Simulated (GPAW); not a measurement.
Runs of GPAW 26.7.0 on Co3Ir. Symmetry: Pm-3m, No. 221, cubic system. Conventional cell: a = 3.583 Å, b = 3.583 Å, c = 3.583 Å, α = 90.00°, β = 90.00°, γ = 90.00°. Around Ir (site symmetry m-3m) lie 12 Co at 2.53 Å. Co (site symmetry 4/mmm) has 4 Ir at 2.53 Å and 8 Co at 2.53 Å as nearest neighbours. The cell comes from a database or a generator and needn't be the stable form of this composition.

| level | gap on the mesh (eV) | pressure (GPa) | moment (μB) | relaxed volume (Å³/atom) |
| --- | --- | --- | --- | --- |
| PBEsol+D4 | none | -0.1 | 3.43 | 11.05 |
| PBEsol+D3 | none | -0.2 | 3.35 | 10.93 |
| PBEsol | none | 0.0 | (b) | 11.21 |
| PBEsol+D3(BJ) | none | -0.2 | 3.36 | 10.95 |
| PBEsol+D3(BJ)+ATM | none | -0.2 | (a) | 11.02 |

Alike in all rows: task relaxation of cell and atoms; potentials or basis PAW data sets generated in the run's folder for this functional, pw; spin collinear, ferromagnetic start; cell relaxed; k mesh 6 × 6 × 6; cutoff (eV) 600; smearing fermi-dirac 0.05 eV.

Q: Estimate the missing entries.

A: (a) 3.41; (b) 3.55.

Caveats: each step starts from the last one's moments, so a moment once lost doesn't come back; the real-space grid changes only in steps as the cell moves; pairwise dispersion overbinds metals, which lowers pressure and volume (some runs).

A k mesh can miss the band edges, and the runs leave out spin-orbit coupling on Ir.

A gap of «none» marks a metal or a gap under the smearing width.

Time and hardware: 5 timed runs behind this (inputs of 4 atoms) needed 1.7 to 2.1 min of wall time each (median 1.8 min), on one thread of AMD EPYC 9R45 (Zen 5). For example: PBEsol+D3 cell relaxation, 1.7 min; PBEsol+D3(BJ) cell relaxation, 1.8 min; PBEsol+D4 cell relaxation, 1.8 min; PBEsol cell relaxation, 2.1 min. Each time covers all that its run computed. The hosts were shared with other jobs, which can slow a run.
